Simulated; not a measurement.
# AlGa3N4: the cell at several levels of theory, part 2 of 2

Plane waves.

## 3. Relaxation with r2SCAN

It starts from the cell of step 2.

Input file input.yaml:

```yaml
crystal:
  lattice:
    - [4.5114331855, 0.0, 0.0]
    - [0.0, 4.5114331855, 0.0]
    - [0.0, 0.0, 4.5114331855]
  atoms:
    - { symbol: Al, position: [0.0, 0.0, 0.0] }
    - { symbol: Ga, position: [0.5, 0.5, 0.0] }
    - { symbol: Ga, position: [0.5, 0.0, 0.5] }
    - { symbol: Ga, position: [0.0, 0.5, 0.5] }
    - { symbol: "N", position: [0.7557438355, 0.7557438355, 0.2442561645] }
    - { symbol: "N", position: [0.7557438355, 0.2442561645, 0.7557438355] }
    - { symbol: "N", position: [0.2442561645, 0.7557438355, 0.7557438355] }
    - { symbol: "N", position: [0.2442561645, 0.2442561645, 0.2442561645] }
kpoints:
  mp_grid: { grid: [6, 6, 6] }
hamiltonian:
  xc: r2scan
scf:
  occupations: { method: fermi_dirac, width: 0.02 }
relax:
  f_tol: 0.005
  cell: {}
```

Run with:

```console
dft run input.yaml --threads 4 --pin off --max-ram 5529MiB --backend cpu --events-out ev --progress --plain --runs-dir out
```

Standard output:

```text
Warning: RAYON_NUM_THREADS=4 ignored (pool sized by the plan → 4); use --threads N
Engine: dft, aarch64-unknown-linux-gnu
Pseudopotentials: kind: paw
Pseudopotential: Al, paw, valence charge 3, recommended cutoff 500 eV (meta_gga), Al.paw
Pseudopotential: Ga, paw, valence charge 13, recommended cutoff 500 eV (meta_gga), Ga.paw
Pseudopotential: N, paw, valence charge 5, recommended cutoff 500 eV (meta_gga), N.paw
Functional definition: r2SCAN
  parameter k0 = 0.174
  parameter k1 = 0.065
  parameter a1 = 4.9479
  exchange = r2scan_x(k0 = k0, k1 = k1, a1 = a1)
  correlation = r2scan_c
Crystal: 8 atoms, lattice volume = 91.821 Å³
Basis set: ecut = 500 eV, 2325 PW (Γ), exchange–correlation on 144×144×144 points (64 copies of the dense FFT grid, shifted against one another)
Bands: 39, of which v1, the nominal top of the filled ones, is band 31 counted from 1 (30 counted from 0)
Symmetry: 24 space group operations
Space group: P-43m (ITA 215), of the structure as read, at distance tolerance 4.5e-5 Å
k-points: 20 of 216 (time reversal used)
Non-local potential: Al, projectors of the file, l = 0: 2, l = 1: 2, l = 2: 1
Non-local potential: Ga, projectors of the file, l = 0: 2, l = 1: 2, l = 2: 3, l = 3: 1
Non-local potential: N, projectors of the file, l = 0: 2, l = 1: 2, l = 2: 1
PAW form: soft (Blöchl's): semilocal exchange-correlation on the pseudo side does not see the compensation charge
PAW frozen core: Al, regenerated for the run's functional (the file was generated under x = pbe(κ = 0.804, μ = 0.2195149727645171), c = pbe(β = 0.06672455060314922))
PAW frozen core: Ga, regenerated for the run's functional (the file was generated under x = pbe(κ = 0.804, μ = 0.2195149727645171), c = pbe(β = 0.06672455060314922))
PAW frozen core: N, regenerated for the run's functional (the file was generated under x = pbe(κ = 0.804, μ = 0.2195149727645171), c = pbe(β = 0.06672455060314922))
PAW one-centre angular grid: Al, 302 points (default); XC on 160 Gauss nodes
PAW one-centre angular grid: Ga, 590 points (default); XC on 160 Gauss nodes
PAW one-centre angular grid: N, 302 points (default); XC on 160 Gauss nodes
Initial density: superposition of atomic densities (neutral atoms: chi_scale 0, normalization atom), corrected by the library's trained network
Initial wavefunctions: pseudopotential atomic-orbital guess
Functional: x = r2scan, c = r2scan; τ floored in thin density (d = 2e-4 eV/Å³)
SCF iter   1: F=—  HF=-13457.346788 eV  |F-HF|=—  |Δ(HF+E_count)|=         —  Δρ=1.10e-2  dr2=5.11e-2  dr2_τ=3.99e-1  ethr=1.77e-3  ⟨swp⟩=6.4  Hψ=3112  notcnv=0
preconditioner: auto → Resta (q_TF=auto, 2.555 Å⁻¹)  ε∞=4.2  [insulator: Δε(μ)=2.551 eV  Ē_g=17.050 eV  σ=0.020 eV  W_gap=1.00  n_scr=26 (ndim 8)  ℏωp=30.5 eV  f_vac=0.000  D(μ)=0.00/eV (n_scr^D=0)  ε∞_Penn≈4.2]
SCF iter   2: F=—  HF=-13457.500447 eV  |F-HF|=—  |Δ(HF+E_count)|=   1.54e-1  Δρ=5.44e-3  dr2=1.88e-2  dr2_τ=4.47e-4  ethr=8.24e-5  ⟨swp⟩=3.0  Hψ=1754  notcnv=0  defer=61
SCF iter   3: F=—  HF=-13457.498913 eV  |F-HF|=—  |Δ(HF+E_count)|=   1.53e-3  Δρ=3.33e-3  dr2=4.80e-3  dr2_τ=2.11e-4  ethr=3.03e-5  ⟨swp⟩=3.0  Hψ=1380  notcnv=0  defer=41
automatic band count: iteration 3 solves 38 bands in place of 39: the levels show a gap, and the empty bands left out lie too high to hold charge; the band table lists the bands solved (type scf.n_extra_bands for more)
SCF iter   4: F=—  HF=-13457.498708 eV  |F-HF|=—  |Δ(HF+E_count)|=   2.05e-4  Δρ=3.05e-4  dr2=6.74e-5  dr2_τ=3.07e-5  ethr=7.75e-6  ⟨swp⟩=2.7  Hψ=1290  notcnv=0  defer=41
SCF iter   5: F=—  HF=-13457.498734 eV  |F-HF|=—  |Δ(HF+E_count)|=   2.63e-5  Δρ=1.47e-4  dr2=1.10e-5  dr2_τ=1.31e-6  ethr=1.09e-7  ⟨swp⟩=2.0  Hψ=1330  notcnv=0  defer=41
SCF iter   6: F=—  HF=-13457.498741 eV  |F-HF|=—  |Δ(HF+E_count)|=   6.83e-6  Δρ=4.19e-5  dr2=1.99e-6  dr2_τ=9.09e-8  ethr=1.78e-8  ⟨swp⟩=2.0  Hψ=959  notcnv=0  defer=41
SCF iter   7: F=-13457.498741 eV  HF=-13457.498741 eV  |F-HF|=3.23e-8  |Δ(HF+E_count)|=   2.69e-7  Δρ=9.51e-6  dr2=7.97e-8  dr2_τ=7.87e-9  ethr=1.61e-10  ⟨swp⟩=3.0  Hψ=3082  notcnv=0
SCF 1 converged in 7 iterations: F = -13457.498741 eV  dr2 = 7.97e-8
relax step   1: F+E_penalty+E_count = -13457.49874086 eV  Δ(F+E_penalty+E_count) = +0.000e0 eV  max|allowed force component| = 4.546e-2 eV/Å  Δτ_max = 0.0000 Å  P = -5.774 GPa  Ω = 91.821 Å³  (7 SCF iters, dr2 threshold 1.00e-7 eV, accepted)
Crystal: 8 atoms, lattice volume = 90.092 Å³
Basis set: ecut = 500 eV, 2301 PW (Γ), exchange–correlation on 144×144×144 points (64 copies of the dense FFT grid, shifted against one another)
Initial density: handed on by an earlier stage of this run
Initial wavefunctions: those handed on with the density
iter 1 solved again at ethr=1.52e-5 eV; its pass at ethr=3.10e-3 eV (dr2=9.40e-3 eV) is discarded
SCF iter   1: F=—  HF=-13457.535690 eV  |F-HF|=—  |Δ(HF+E_count)|=         —  Δρ=3.08e-3  dr2=9.65e-3  dr2_τ=9.03e-3  ethr=1.52e-5  ⟨swp⟩=1.1  Hψ=3488  notcnv=0
automatic band count: iteration 1 solves 36 bands in place of 39: the levels show a gap, and the empty bands left out lie too high to hold charge; the band table lists the bands solved (type scf.n_extra_bands for more)
preconditioner: auto → Resta (q_TF=auto, 2.564 Å⁻¹)  ε∞=4.7  [insulator: Δε(μ)=2.741 eV  Ē_g=16.053 eV  σ=0.020 eV  W_gap=1.00  n_scr=26 (ndim 8)  ℏωp=30.8 eV  f_vac=0.000  D(μ)=0.00/eV (n_scr^D=0)  ε∞_Penn≈4.7]
SCF iter   2: F=—  HF=-13457.544123 eV  |F-HF|=—  |Δ(HF+E_count)|=   8.43e-3  Δρ=1.20e-3  dr2=1.73e-3  dr2_τ=1.04e-4  ethr=1.52e-5  ⟨swp⟩=2.1  Hψ=1443  notcnv=0
SCF iter   3: F=—  HF=-13457.543978 eV  |F-HF|=—  |Δ(HF+E_count)|=   1.45e-4  Δρ=4.96e-4  dr2=1.43e-4  dr2_τ=1.03e-5  ethr=2.79e-6  ⟨swp⟩=2.0  Hψ=1060  notcnv=0
SCF iter   4: F=—  HF=-13457.543998 eV  |F-HF|=—  |Δ(HF+E_count)|=   1.95e-5  Δρ=2.16e-4  dr2=4.95e-5  dr2_τ=3.46e-6  ethr=2.30e-7  ⟨swp⟩=2.0  Hψ=1323  notcnv=0
SCF iter   5: F=—  HF=-13457.543981 eV  |F-HF|=—  |Δ(HF+E_count)|=   1.69e-5  Δρ=6.64e-5  dr2=5.22e-6  dr2_τ=2.22e-7  ethr=7.98e-8  ⟨swp⟩=2.0  Hψ=1321  notcnv=0
SCF iter   6: F=-13457.543980 eV  HF=-13457.543980 eV  |F-HF|=1.67e-7  |Δ(HF+E_count)|=   5.99e-7  Δρ=2.68e-5  dr2=5.25e-7  dr2_τ=3.24e-8  ethr=1.29e-9  ⟨swp⟩=4.5  Hψ=2681  notcnv=0
SCF 2 converged in 6 iterations: F = -13457.543980 eV  dr2 = 5.25e-7
relax step   2: F+E_penalty+E_count = -13457.54397994 eV  Δ(F+E_penalty+E_count) = -4.524e-2 eV  max|allowed force component| = 5.233e-3 eV/Å  Δτ_max = 0.0028 Å  P = -2.292 GPa  Ω = 90.092 Å³  energy of the carried Pulay correction = +8.837e-4 eV  (6 SCF iters, dr2 threshold 8.00e-7 eV, accepted)
Crystal: 8 atoms, lattice volume = 88.993 Å³
iter 1 solved again at ethr=6.67e-6 eV; its pass at ethr=3.10e-3 eV (dr2=4.13e-3 eV) is discarded
SCF iter   1: F=—  HF=-13457.548757 eV  |F-HF|=—  |Δ(HF+E_count)|=         —  Δρ=2.01e-3  dr2=4.06e-3  dr2_τ=3.56e-3  ethr=6.67e-6  ⟨swp⟩=2.4  Hψ=3396  notcnv=0
automatic band count: iteration 1 solves 36 bands in place of 39: the levels show a gap, and the empty bands left out lie too high to hold charge; the band table lists the bands solved (type scf.n_extra_bands for more)
preconditioner: auto → Resta (q_TF=auto, 2.569 Å⁻¹)  ε∞=4.7  [insulator: Δε(μ)=2.828 eV  Ē_g=16.132 eV  σ=0.020 eV  W_gap=1.00  n_scr=26 (ndim 8)  ℏωp=31.0 eV  f_vac=0.000  D(μ)=0.00/eV (n_scr^D=0)  ε∞_Penn≈4.7]
SCF iter   2: F=—  HF=-13457.552209 eV  |F-HF|=—  |Δ(HF+E_count)|=   3.45e-3  Δρ=7.91e-4  dr2=7.54e-4  dr2_τ=4.26e-5  ethr=6.54e-6  ⟨swp⟩=2.0  Hψ=1441  notcnv=0
SCF iter   3: F=—  HF=-13457.552137 eV  |F-HF|=—  |Δ(HF+E_count)|=   7.19e-5  Δρ=3.23e-4  dr2=5.98e-5  dr2_τ=4.30e-6  ethr=1.22e-6  ⟨swp⟩=2.0  Hψ=978  notcnv=0
SCF iter   4: F=—  HF=-13457.552144 eV  |F-HF|=—  |Δ(HF+E_count)|=   6.99e-6  Δρ=1.43e-4  dr2=2.12e-5  dr2_τ=1.49e-6  ethr=9.64e-8  ⟨swp⟩=2.0  Hψ=1326  notcnv=0
SCF iter   5: F=—  HF=-13457.552136 eV  |F-HF|=—  |Δ(HF+E_count)|=   7.57e-6  Δρ=4.47e-5  dr2=2.34e-6  dr2_τ=9.59e-8  ethr=3.42e-8  ⟨swp⟩=2.0  Hψ=1319  notcnv=0
SCF iter   6: F=-13457.552136 eV  HF=-13457.552136 eV  |F-HF|=1.00e-7  |Δ(HF+E_count)|=   2.55e-7  Δρ=1.83e-5  dr2=2.52e-7  dr2_τ=1.66e-8  ethr=1.29e-9  ⟨swp⟩=4.0  Hψ=2614  notcnv=0
SCF 3 converged in 6 iterations: F = -13457.552136 eV  dr2 = 2.52e-7
relax step   3: F+E_penalty+E_count = -13457.55213567 eV  Δ(F+E_penalty+E_count) = -8.156e-3 eV  max|allowed force component| = 5.117e-3 eV/Å  Δτ_max = 0.0006 Å  P = +0.112 GPa  Ω = 88.993 Å³  energy of the carried Pulay correction = +1.455e-3 eV  (6 SCF iters, dr2 threshold 8.00e-7 eV, accepted)
Crystal: 8 atoms, lattice volume = 89.043 Å³
iter 1 solved again at ethr=2.16e-8 eV; its pass at ethr=3.10e-3 eV (dr2=1.34e-5 eV) is discarded
SCF iter   1: F=—  HF=-13457.552124 eV  |F-HF|=—  |Δ(HF+E_count)|=         —  Δρ=1.15e-4  dr2=1.33e-5  dr2_τ=1.63e-5  ethr=2.16e-8  ⟨swp⟩=2.5  Hψ=3285  notcnv=0
automatic band count: iteration 1 solves 36 bands in place of 39: the levels show a gap, and the empty bands left out lie too high to hold charge; the band table lists the bands solved (type scf.n_extra_bands for more)
preconditioner: auto → Resta (q_TF=auto, 2.569 Å⁻¹)  ε∞=4.7  [insulator: Δε(μ)=2.816 eV  Ē_g=16.119 eV  σ=0.020 eV  W_gap=1.00  n_scr=26 (ndim 8)  ℏωp=31.0 eV  f_vac=0.000  D(μ)=0.00/eV (n_scr^D=0)  ε∞_Penn≈4.7]
SCF iter   2: F=—  HF=-13457.552132 eV  |F-HF|=—  |Δ(HF+E_count)|=   7.81e-6  Δρ=4.26e-5  dr2=2.04e-6  dr2_τ=1.58e-7  ethr=2.14e-8  ⟨swp⟩=2.0  Hψ=1320  notcnv=0
SCF iter   3: F=—  HF=-13457.552132 eV  |F-HF|=—  |Δ(HF+E_count)|=   2.02e-7  Δρ=1.61e-5  dr2=1.42e-7  dr2_τ=9.75e-9  ethr=3.29e-9  ⟨swp⟩=2.0  Hψ=960  notcnv=0
SCF iter   4: F=—  HF=-13457.552132 eV  |F-HF|=—  |Δ(HF+E_count)|=   1.68e-8  Δρ=6.49e-6  dr2=4.39e-8  dr2_τ=3.34e-9  ethr=5.01e-11  ⟨swp⟩=4.5  Hψ=2721  notcnv=0
SCF iter   5: F=-13457.552132 eV  HF=-13457.552132 eV  |F-HF|=1.71e-9  |Δ(HF+E_count)|=   1.95e-8  Δρ=1.87e-6  dr2=3.96e-9  dr2_τ=1.78e-10  ethr=5.01e-11  ⟨swp⟩=4.0  Hψ=2642  notcnv=0
SCF 4 converged in 5 iterations: F = -13457.552132 eV  dr2 = 3.96e-9
relax step   4: F+E_penalty+E_count = -13457.55213201 eV  Δ(F+E_penalty+E_count) = +3.662e-6 eV  max|allowed force component| = 6.517e-4 eV/Å  Δτ_max = 0.0003 Å  P = -0.004 GPa  Ω = 89.043 Å³  energy of the carried Pulay correction = +1.428e-3 eV  (5 SCF iters, dr2 threshold 3.11e-8 eV, accepted)
Initial wavefunctions: pseudopotential atomic-orbital guess (no wavefunctions were taken with the density)
iter 1 solved again at ethr=3.14e-8 eV; its pass at ethr=3.10e-3 eV (dr2=1.95e-5 eV) is discarded
SCF iter   1: F=—  HF=-13457.550729 eV  |F-HF|=—  |Δ(HF+E_count)|=         —  Δρ=6.63e-5  dr2=8.75e-7  dr2_τ=9.67e-7  ethr=3.14e-8  ⟨swp⟩=3.1  Hψ=5364  notcnv=0
preconditioner: auto → Resta (q_TF=auto, 2.569 Å⁻¹)  ε∞=4.3  [insulator: Δε(μ)=2.816 eV  Ē_g=17.159 eV  σ=0.020 eV  W_gap=1.00  n_scr=26 (ndim 8)  ℏωp=31.0 eV  f_vac=0.000  D(μ)=0.00/eV (n_scr^D=0)  ε∞_Penn≈4.3]
SCF iter   2: F=—  HF=-13457.550728 eV  |F-HF|=—  |Δ(HF+E_count)|=   3.58e-7  Δρ=4.33e-5  dr2=5.66e-7  dr2_τ=6.83e-8  ethr=1.41e-9  ⟨swp⟩=2.1  Hψ=1291  notcnv=0
SCF iter   3: F=—  HF=-13457.550728 eV  |F-HF|=—  |Δ(HF+E_count)|=   2.01e-7  Δρ=8.51e-6  dr2=2.71e-8  dr2_τ=1.01e-8  ethr=9.13e-10  ⟨swp⟩=2.1  Hψ=1338  notcnv=0
SCF iter   4: F=—  HF=-13457.550728 eV  |F-HF|=—  |Δ(HF+E_count)|=   4.19e-8  Δρ=1.85e-6  dr2=1.81e-9  dr2_τ=2.73e-10  ethr=4.38e-11  ⟨swp⟩=2.0  Hψ=1399  notcnv=0
SCF iter   5: F=—  HF=-13457.550728 eV  |F-HF|=—  |Δ(HF+E_count)|=   2.40e-9  Δρ=5.66e-7  dr2=1.02e-10  dr2_τ=4.80e-12  ethr=2.91e-12  ⟨swp⟩=2.0  Hψ=1400  notcnv=0
SCF iter   6: F=-13457.550728 eV  HF=-13457.550728 eV  |F-HF|=1.82e-11  |Δ(HF+E_count)|=  3.20e-10  Δρ=1.95e-7  dr2=2.48e-11  dr2_τ=5.67e-12  ethr=1.00e-12  ⟨swp⟩=4.0  Hψ=2700  notcnv=0
SCF 5 converged in 6 iterations: F = -13457.550728 eV  dr2 = 2.48e-11
relax step   5: F+E_penalty+E_count = -13457.55072836 eV  Δ(F+E_penalty+E_count) = +1.404e-3 eV  max|allowed force component| = 6.560e-4 eV/Å  Δτ_max = 0.0000 Å  P = -0.008 GPa  Ω = 89.043 Å³  stress off target by 7.78e-3 GPa  SCF on the basis re-selected at this cell (its energy is not comparable with the rows above)  (6 SCF iters)
basis re-selected at this cell: Δ(F+E_penalty+E_count) = +1.404e-3 eV, ΔP = -0.004 GPa vs the last step (what re-selecting the basis moved, of the pressure what is left beyond the Pulay correction that the steps carried, after the strain that the cell walked since its last selection, with what the two solves' SCF thresholds leave and, on support functions, any second-order correction that the steps lacked; it is no measure of the basis error at this ecutwfc). This SCF's stress stands 7.78e-3 GPa from its target on what of the cell is left free (relax.cell.stress_tol is 5.00e-2 GPa) and its largest allowed force component is 6.56e-4 eV/Å (relax.f_tol is 5.00e-3 eV/Å): within both
SCF converged after 6 iterations
Free energy (F): -13457.550728 eV
Harris-Foulkes:  -13457.550728 eV  (|F-HF|=1.82e-11)
Internal energy: -13457.550728 eV  (E = F + TS)
E sigma→0 (E₀):  -13457.550728 eV
Fermi energy:    10.206278 eV
--- Per-component energies (eV) ---
  E_band       = -46.009008
  E_kinetic    = 901.700779
  E_local      = -6515.702007  (includes V_loc(G=0)·N_el)
  E_nonlocal   = 1483.483943
  E_hartree    = 2992.358198
  E_xc         = -464.143106
  E_vxc        = -550.042573  (∫ρ·V_xc dr)
  E_paw        = -7014.165992  (= ΣΔE_a)
  E_vpaw       = -1380.115421  (= ΣTr[D̂ρ^β])
  E_aug_tail   = -0.000037  (compensation charges beyond the density's cutoff)
  E_vtau       = 29.949634  (kinetic-family band-sum trace: ∫τ·v_τ [+ j·A + Jᵃ·Aᵃ] dr)
  E_ewald      = -4838.944930
  E_core_change = -2.137576  (= ΣΔE_core)
  E_smearing   = -0.000000  (= −TS)
  E_closure    = 0.000000  (closes the sum)
  Σ components = -13457.550728   (vs F -13457.550728, Δ=0.00e0)
--- Forces (eV/Å), atoms counted from 1 ---
  atom   1  Al     0.00000000     0.00000000    -0.00000000
  atom   2  Ga     0.00000000    -0.00000000    -0.00000000
  atom   3  Ga     0.00000000    -0.00000000    -0.00000000
  atom   4  Ga     0.00000000    -0.00000000    -0.00000000
  atom   5  N      0.00065599     0.00065599    -0.00065599
  atom   6  N      0.00065599    -0.00065599     0.00065599
  atom   7  N     -0.00065599     0.00065599     0.00065599
  atom   8  N     -0.00065599    -0.00065599    -0.00065599
  max |Σ_I F_I| component: 5.20e-17 eV/Å
--- Stress (GPa, compression-positive) ---
       -0.007784       0.000000      -0.000000
        0.000000      -0.007784       0.000000
       -0.000000       0.000000      -0.007784
  P = ⅓ Tr σ = -0.0078 GPa (-0.078 kbar)
--- Relaxed structure (4 steps of the walk, 4 accepted, 1 SCFs on fresh bases) ---
  F+E_penalty+E_count = -13457.55072836 eV   max|allowed force component| = 6.560e-4 eV/Å   (the final SCF, on the basis selected at the relaxed cell)
  cell:  # Å, volume = 89.0430 Å³
    - [4.465464559518403, 8.666684749742561e-34, -2.054325274013051e-33]
    - [1.3802497934775189e-33, 4.465464559518403, 5.7777898331617076e-34]
    - [-2.311115933264683e-33, 5.7777898331617076e-34, 4.465464559518403]
  atoms:
    - { symbol: Al, position: [3.755050390535321e-21, 9.76313101539181e-21, -3.004040312428306e-21] }
    - { symbol: Ga, position: [0.49999999999999994, 0.49999999999999994, -3.0040403124282814e-21] }
    - { symbol: Ga, position: [0.49999999999999994, 9.763131015391822e-21, 0.49999999999999994] }
    - { symbol: Ga, position: [3.755050390534987e-21, 0.49999999999999994, 0.49999999999999994] }
    - { symbol: N, position: [0.7553409088208701, 0.7553409088208701, 0.2446590911791298] }
    - { symbol: N, position: [0.7553409088208701, 0.2446590911791298, 0.7553409088208701] }
    - { symbol: N, position: [0.2446590911791298, 0.7553409088208701, 0.7553409088208701] }
    - { symbol: N, position: [0.2446590911791298, 0.2446590911791298, 0.2446590911791298] }
```

Run time: 32 s. Hardware: 4 threads of Arm Neoverse N1, shared host; peak memory 0.56 GiB.

The steps:

```
step  energy change (meV/atom)  largest force (eV/Å)  pressure (GPa)  volume (Å³/atom)
   1                       0.0                0.0455           -5.77            11.478
   2                      -5.7                0.0052           -2.29            11.262
   3                      -6.7                0.0051            0.11            11.124
   4                      -6.7                0.0007            0.00            11.130
   5                      -6.5                0.0007           -0.01            11.130
```

Step 5 solves the same cell on a plane-wave basis chosen anew, so the energy can jump there without a move.

The table lists every geometry solved, with passes on a fresh basis, whose energies don't compare exactly with the rows above.

|  | before | after | change |
| --- | --- | --- | --- |
| a (Å) | 4.511 | 4.465 | -1.02 % |
| volume (Å³/atom) | 11.478 | 11.130 | -3.03 % |
| shortest distance (Å) | 1.909 | 1.892 | -0.86 % |
| space group | P-43m | P-43m | same |

## 4. All levels compared

The summary covers parts 1 to 2.

| level | a (Å) | volume (Å³/atom) | space group | SCF geometries |
| --- | --- | --- | --- | --- |
| PBE | 4.511 | 11.478 | P-43m | 7 |
| r2SCAN | 4.465 | 11.130 | P-43m | 5 |

**Reading.** The first relaxation changed the volume by +2.7 % from the start. The volume runs from r2SCAN (least) to PBE (most), a spread of 3.1 %, or 1.0 % in length if all axes shared it alike.
